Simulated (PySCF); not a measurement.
# InPt (R-3m) in PySCF: density of states with PBE

Aim: the density of states of InPt with PBE.

Everything below comes from runs of PySCF 2.14.0. Logs are shortened: lines on timing, memory, paths and dates and some standing lists are left out, and cuts for length are marked.

**1. Starting point**

It takes space group R-3m (No. 166, trigonal). Conventional cell: a = 3.165 Å, b = 3.165 Å, c = 12.986 Å, α = 90.00°, β = 90.00°, γ = 120.00°. Pt (site symmetry -3m) is surrounded by 6 In at 2.83 Å and 6 Pt at 3.16 Å. Around In (site symmetry -3m) lie 6 Pt at 2.83 Å and 6 In at 3.16 Å.

The cell comes from a database or a generator and needn't be the stable form of this composition.

**2. Density of states, PBE**

File run.py:

```python
import json
import numpy as np
from pyscf.pbc import gto, scf, dft, df

cell = gto.Cell()
cell.a = '''
  1.5824430615    0.9136239275    4.3286344515
 -1.5824430615    0.9136239275    4.3286344515
  0.0000000000   -1.8272478551    4.3286344515'''
cell.atom = '''
Pt   0.0000000000    0.0000000000    0.0000000000
In   0.0000000000   -0.0000000001    6.4929516772'''
cell.unit = 'A'
cell.basis = {'In': 'DZVP-MOLOPT-SR-GTH-q13', 'Pt': 'DZVP-MOLOPT-SR-GTH-q18'}
cell.pseudo = {'In': 'GTH-PBE-q13', 'Pt': 'GTH-PBE-q18'}
cell.ke_cutoff = 108  # hartree
cell.exp_to_discard = 0.02
cell.precision = 1e-08
cell.space_group_symmetry = True
cell.symmorphic = False
cell.max_memory = 5880  # MB
cell.verbose = 4
cell.build()

res = {}
kpts = cell.make_kpts([10, 10, 10], space_group_symmetry=True, time_reversal_symmetry=True)
cell.space_group_symmetry = False  # the mesh holds the operations; no search on the supercells of the integral code
mf = dft.KRKS(cell, kpts, xc='pbe')
mf = mf.multigrid_numint()
mf = mf.smearing(sigma=0.00183747, method='fermi')  # hartree
mf.conv_tol = 1e-07
mf.max_cycle = 60

mf.kernel()
res.update(converged=bool(mf.converged), e_tot=mf.e_tot, nelec=cell.nelectron, nao=cell.nao, mesh=list(map(int, cell.mesh)), a=cell.lattice_vectors().tolist(), coords=cell.atom_coords().tolist(),
           mo_energy=[np.real(x).tolist() for x in mf.mo_energy], mo_occ=[np.real(x).tolist() for x in mf.mo_occ])
res.update(e_free=mf.e_free, e_zero=mf.e_zero)
res.update(kpts=kpts.kpts_scaled_ibz.tolist(), weights=kpts.weights_ibz.tolist())
res['parts'] = {k: float(np.real(v)) for k, v in mf.scf_summary.items() if np.isscalar(v)}
json.dump(res, open('results.json', 'w'))
if not mf.converged:
    raise SystemExit('SCF not converged')

print('levels (eV)')
for i, kp in enumerate(res['kpts'][:40]):
    print('k %7.4f %7.4f %7.4f  ' % tuple(kp), ' '.join('%.3f' % (x * 27.211386) for x in res['mo_energy'][i][:21]))

mf = mf.to_khf()  # unfold to the whole mesh
kpts = mf.kpts
# Mulliken populations
dm, s = np.asarray(mf.make_rdm1()), np.asarray(mf.get_ovlp())
sites = cell.aoslice_by_atom()[:, 2:]
tot = np.einsum('kij,kji->i', dm, s).real / len(kpts)
res['mulliken'] = [cell.atom_charge(i) - tot[a0:a1].sum() for i, (a0, a1) in enumerate(sites)]
print('Mulliken charges', np.round(res['mulliken'], 5))

# density of states, Gaussians of 0.15 eV
e = np.asarray(mf.mo_energy).real.reshape(1, -1) * 27.211386
ef = mf.get_fermi()
ef = np.max(ef) * 27.211386
x = np.arange(-15, 10.01, 0.1) + round(ef, 1)
dos = np.exp(-((x[:, None, None] - e) / 0.15) ** 2 / 2).sum(-1).T / (0.15 * np.sqrt(2 * np.pi) * len(kpts)) * 2
res.update(dos_e=x.tolist(), dos=dos.tolist())
for a, b in zip(x[::5], dos.T[::5]):
    print('%8.2f' % a, ' '.join('%9.4f' % y for y in b))

# density on a uniform mesh
grids = dft.gen_grid.UniformGrids(cell)
grids.mesh = [25, 25, 25]
grids.build()
ni = dft.numint.KNumInt()
rho = [ni.get_rho(cell, x, grids, kpts) for x in [dm]]
np.save('rho.npy', np.reshape(rho, (-1, *grids.mesh)))
res['done'] = True
json.dump(res, open('results.json', 'w'))
```

Potentials or basis: DZVP-MOLOPT-SR/GTH-PBE (potentials made for PBE).

Command:

```bash
> OMP_NUM_THREADS=4 python -u run.py > log
```

The program printed:

```text
pyscf/pbc/gto/cell.py:1403: UserWarning: Electron number 31 and spin 0 are not consistent in cell

  warnings.warn('Electron number %d and spin %d are not consistent '
Discarded 0 diffused primitive functions, 0 contracted functions

PySCF version 2.14.0

[INPUT] verbose = 4
[INPUT] num. atoms = 2
[INPUT] num. electrons = 31
[INPUT] charge = 0
[INPUT] spin (= nelec alpha-beta = 2S) = 0
[INPUT] symmetry False subgroup None
[INPUT] Mole.unit = A
[INPUT] Symbol           X                Y                Z      unit          X                Y                Z       unit  Magmom
[INPUT]  1 Pt     0.000000000000   0.000000000000   0.000000000000 AA    0.000000000000   0.000000000000   0.000000000000 Bohr   0.0
[INPUT]  2 In     0.000000000000  -0.000000000100   6.492951677200 AA    0.000000000000  -0.000000000189  12.269900409943 Bohr   0.0

nuclear repulsion = -139.459769000011
number of shells = 8
number of NR pGTOs = 192
number of NR cGTOs = 51
basis = {'In': 'DZVP-MOLOPT-SR-GTH-q13', 'Pt': 'DZVP-MOLOPT-SR-GTH-q18'}
ecp = {}
lattice vectors  a1 [2.990383994, 1.726499004, 8.179933607]
                 a2 [-2.990383994, 1.726499004, 8.179933607]
                 a3 [0.000000000, -3.452998008, 8.179933607]
dimension = 3
low_dim_ft_type = None
Cell volume = 253.393
exp_to_discard = 0.02
rcut = 33.531417647125146 (nimgs = [7 7 7])
precision = 1e-08
pseudo = {'In': 'GTH-PBE-q13', 'Pt': 'GTH-PBE-q18'}
ke_cutoff = 108
    = [43 43 43] mesh (79507 PWs)
[Cell] Point group symbol:  -3m
time reversal: False
k-points in IBZ                         weights
  0:  0.000000,  0.000000,  0.000000    1/1000
  1:  0.500000,  0.000000, -0.000000    3/1000
  2:  0.500000,  0.500000, -0.000000    3/1000
  3:  0.500000,  0.500000,  0.500000    1/1000
  4:  0.600000,  0.000000, -0.000000    6/1000
  5:  0.600000,  0.400000, -0.000000    6/1000
[... 108 lines left out ...]
114:  0.900000,  0.900000,  0.800000    6/1000
115:  0.900000,  0.900000,  0.900000    2/1000

******** <class 'pyscf.pbc.scf.smearing.SmearingKsymAdaptedKRKS'> ********
method = SmearingKsymAdaptedKRKS
initial guess = minao
damping factor = 0
level_shift factor = 0
DIIS = <class 'pyscf.scf.diis.CDIIS'>
diis_start_cycle = 1
diis_space = 8
diis_damp = 0
SCF conv_tol = 1e-07
SCF conv_tol_grad = None
SCF max_cycles = 60
direct_scf = True
direct_scf_tol = 1e-13

******** PBC SCF flags ********
N kpts (BZ) = 1000
N kpts (IBZ) = 116
Exchange divergence treatment (exxdiv) = ewald
    madelung (= occupied orbital energy shift) = 0.04280197538027081
    Total energy shift due to Ewald probe charge = -1/2 * Nelec*madelung = -0.663430618394
DF object = <pyscf.pbc.df.fft.FFTDF object>
XC functionals = pbe
small_rho_cutoff = 0
Uniform grid, mesh = [43 43 43]
Set gradient conv threshold to 0.000316228
nelec by numeric integration = 31.000000000000004
init E= -173.94484552497
    sigma = 0.00183747  Optimized mu = 0.600246691598  entropy = 0.120663074918
nelec by numeric integration = 31.000000000001695
    Total E(T) = -176.324931918665  Free energy = -176.325153633445  E0 = -176.325042776055
cycle= 1 E= -176.324931918665  delta_E= -2.38  |g|=  8.2  |ddm|= 48.4
    sigma = 0.00183747  Optimized mu = 0.775736958255  entropy = 0.208404081036
nelec by numeric integration = 31.000000000004327
    Total E(T) = -173.868648428643  Free energy = -173.86903136489  E0 = -173.868839896766
cycle= 2 E= -173.868648428643  delta_E= 2.46  |g|= 30.4  |ddm|= 58.5
    sigma = 0.00183747  Optimized mu = 0.623110472232  entropy = 0.160201880636
nelec by numeric integration = 31.000000000000206
    Total E(T) = -176.515470195869  Free energy = -176.515764562018  E0 = -176.515617378943
cycle= 3 E= -176.515470195869  delta_E= -2.65  |g|= 1.58  |ddm|= 52.9
    sigma = 0.00183747  Optimized mu = 0.626557202254  entropy = 0.0937285586393
nelec by numeric integration = 30.999999999999524
    Total E(T) = -176.514995913813  Free energy = -176.515168137227  E0 = -176.51508202552
cycle= 4 E= -176.514995913813  delta_E= 0.000474  |g|= 1.71  |ddm|= 7.95
    sigma = 0.00183747  Optimized mu = 0.622637215774  entropy = 0.13254897347
nelec by numeric integration = 30.999999999999876
    Total E(T) = -176.522146659666  Free energy = -176.522390214428  E0 = -176.522268437047
cycle= 5 E= -176.522146659666  delta_E= -0.00715  |g|= 0.176  |ddm|= 3.23
    sigma = 0.00183747  Optimized mu = 0.621984340706  entropy = 0.138022845636
nelec by numeric integration = 30.999999999999886
    Total E(T) = -176.522219624337  Free energy = -176.522473237176  E0 = -176.522346430757
cycle= 6 E= -176.522219624337  delta_E= -7.3e-05  |g|= 0.0186  |ddm|= 0.338
    sigma = 0.00183747  Optimized mu = 0.622008581703  entropy = 0.138180309594
nelec by numeric integration = 30.99999999999992
    Total E(T) = -176.522220573458  Free energy = -176.522474475631  E0 = -176.522347524544
cycle= 7 E= -176.522220573458  delta_E= -9.49e-07  |g|= 0.000514  |ddm|= 0.0575
    sigma = 0.00183747  Optimized mu = 0.622010561934  entropy = 0.138229320607
nelec by numeric integration = 30.99999999999992
    Total E(T) = -176.522220484588  Free energy = -176.522474476818  E0 = -176.522347480703
cycle= 8 E= -176.522220484588  delta_E= 8.89e-08  |g|= 0.000173  |ddm|= 0.00289
    sigma = 0.00183747  Optimized mu = 0.622007274096  entropy = 0.138233084522
nelec by numeric integration = 30.99999999999991
    Total E(T) = -176.522220476956  Free energy = -176.522474476102  E0 = -176.522347476529
Extra cycle  E= -176.522220476956  delta_E= 7.63e-09  |g|= 0.000533  |ddm|= 0.0011
converged SCF energy = -176.522220476956
levels (eV)
k  0.0000  0.0000  0.0000   -80.880 -35.942 -35.701 -35.701 2.038 2.091 2.091 2.383 2.383 6.452 12.373 14.134 14.134 14.940 14.940 15.609 19.989 27.739 27.739 31.100 33.857
k  0.5000  0.0000 -0.0000   -80.878 -35.934 -35.775 -35.720 1.889 2.125 2.343 2.435 2.557 11.060 12.063 12.723 13.219 14.103 16.009 17.336 20.409 21.659 25.391 26.706 27.357
k  0.5000  0.5000 -0.0000   -80.878 -35.933 -35.775 -35.720 1.848 2.045 2.304 2.408 2.556 10.753 12.670 13.593 14.259 14.681 16.029 16.392 17.798 20.444 22.242 27.616 29.036
k  0.5000  0.5000  0.5000   -80.880 -35.943 -35.701 -35.701 2.074 2.108 2.108 2.414 2.414 8.369 9.601 13.351 13.963 13.963 14.774 14.774 29.080 29.479 29.479 29.869 31.385
k  0.6000  0.0000 -0.0000   -80.878 -35.934 -35.768 -35.719 1.907 2.149 2.346 2.400 2.511 9.989 12.178 12.969 13.789 14.182 15.789 17.500 19.819 23.157 24.355 25.523 28.308
k  0.6000  0.4000 -0.0000   -80.878 -35.933 -35.767 -35.736 2.008 2.113 2.252 2.398 2.428 11.217 13.126 13.444 13.929 14.124 15.853 17.735 18.486 18.708 21.295 28.513 28.764
[... 32 lines left out ...]
k  0.8000  0.4000  0.4000   -80.879 -35.934 -35.768 -35.719 1.878 2.082 2.322 2.387 2.513 10.462 12.305 13.701 14.491 14.567 15.013 15.772 18.117 23.027 23.213 28.288 28.933
k  0.8000  0.5000  0.0000   -80.878 -35.934 -35.763 -35.732 2.055 2.154 2.265 2.315 2.473 10.747 12.532 13.233 13.656 13.911 15.875 17.691 18.890 21.268 23.327 25.442 27.157
Mulliken charges [-0.5367  0.5367]
    1.90    5.9559
    2.40   14.7040
    2.90    0.0911
    3.40    0.0000
    3.90    0.0000
    4.40    0.0000
[... 43 lines left out ...]
   26.40    0.6826
   26.90    0.7774
```

Wall time 31 min (4 threads of Arm Neoverse V1, shared host); peak memory 5.5 GiB.

What came out:

- Free energy: -4803.4212 eV
- Band gap on the k mesh: none (metal or under the smearing width)
- Mulliken charges: Pt -0.54; In +0.54 e

States per cell in windows of 0.5 eV (zero at the Fermi level; states under -8 eV left out):
```tsv
from (eV)	total
-8.0	0.22
-7.5	0.22
-7.0	0.21
-6.5	0.45
-6.0	0.28
-5.5	0.43
-5.0	0.65
-4.5	1.04
-4.0	1.49
-3.5	1.87
-3.0	1.77
-2.5	1.31
-2.0	0.70
-1.5	0.84
-1.0	0.59
-0.5	0.37
0.0	0.44
0.5	0.49
1.0	0.36
1.5	0.34
2.0	0.24
2.5	0.30
3.0	0.42
3.5	0.34
4.0	0.36
4.5	0.50
5.0	0.37
5.5	0.48
6.0	0.46
6.5	0.40
7.0	0.48
7.5	0.45
```

Caveat: Mulliken charges move with the basis; the basis of atomic orbitals isn't converged, which shifts pressures, moduli and gaps.
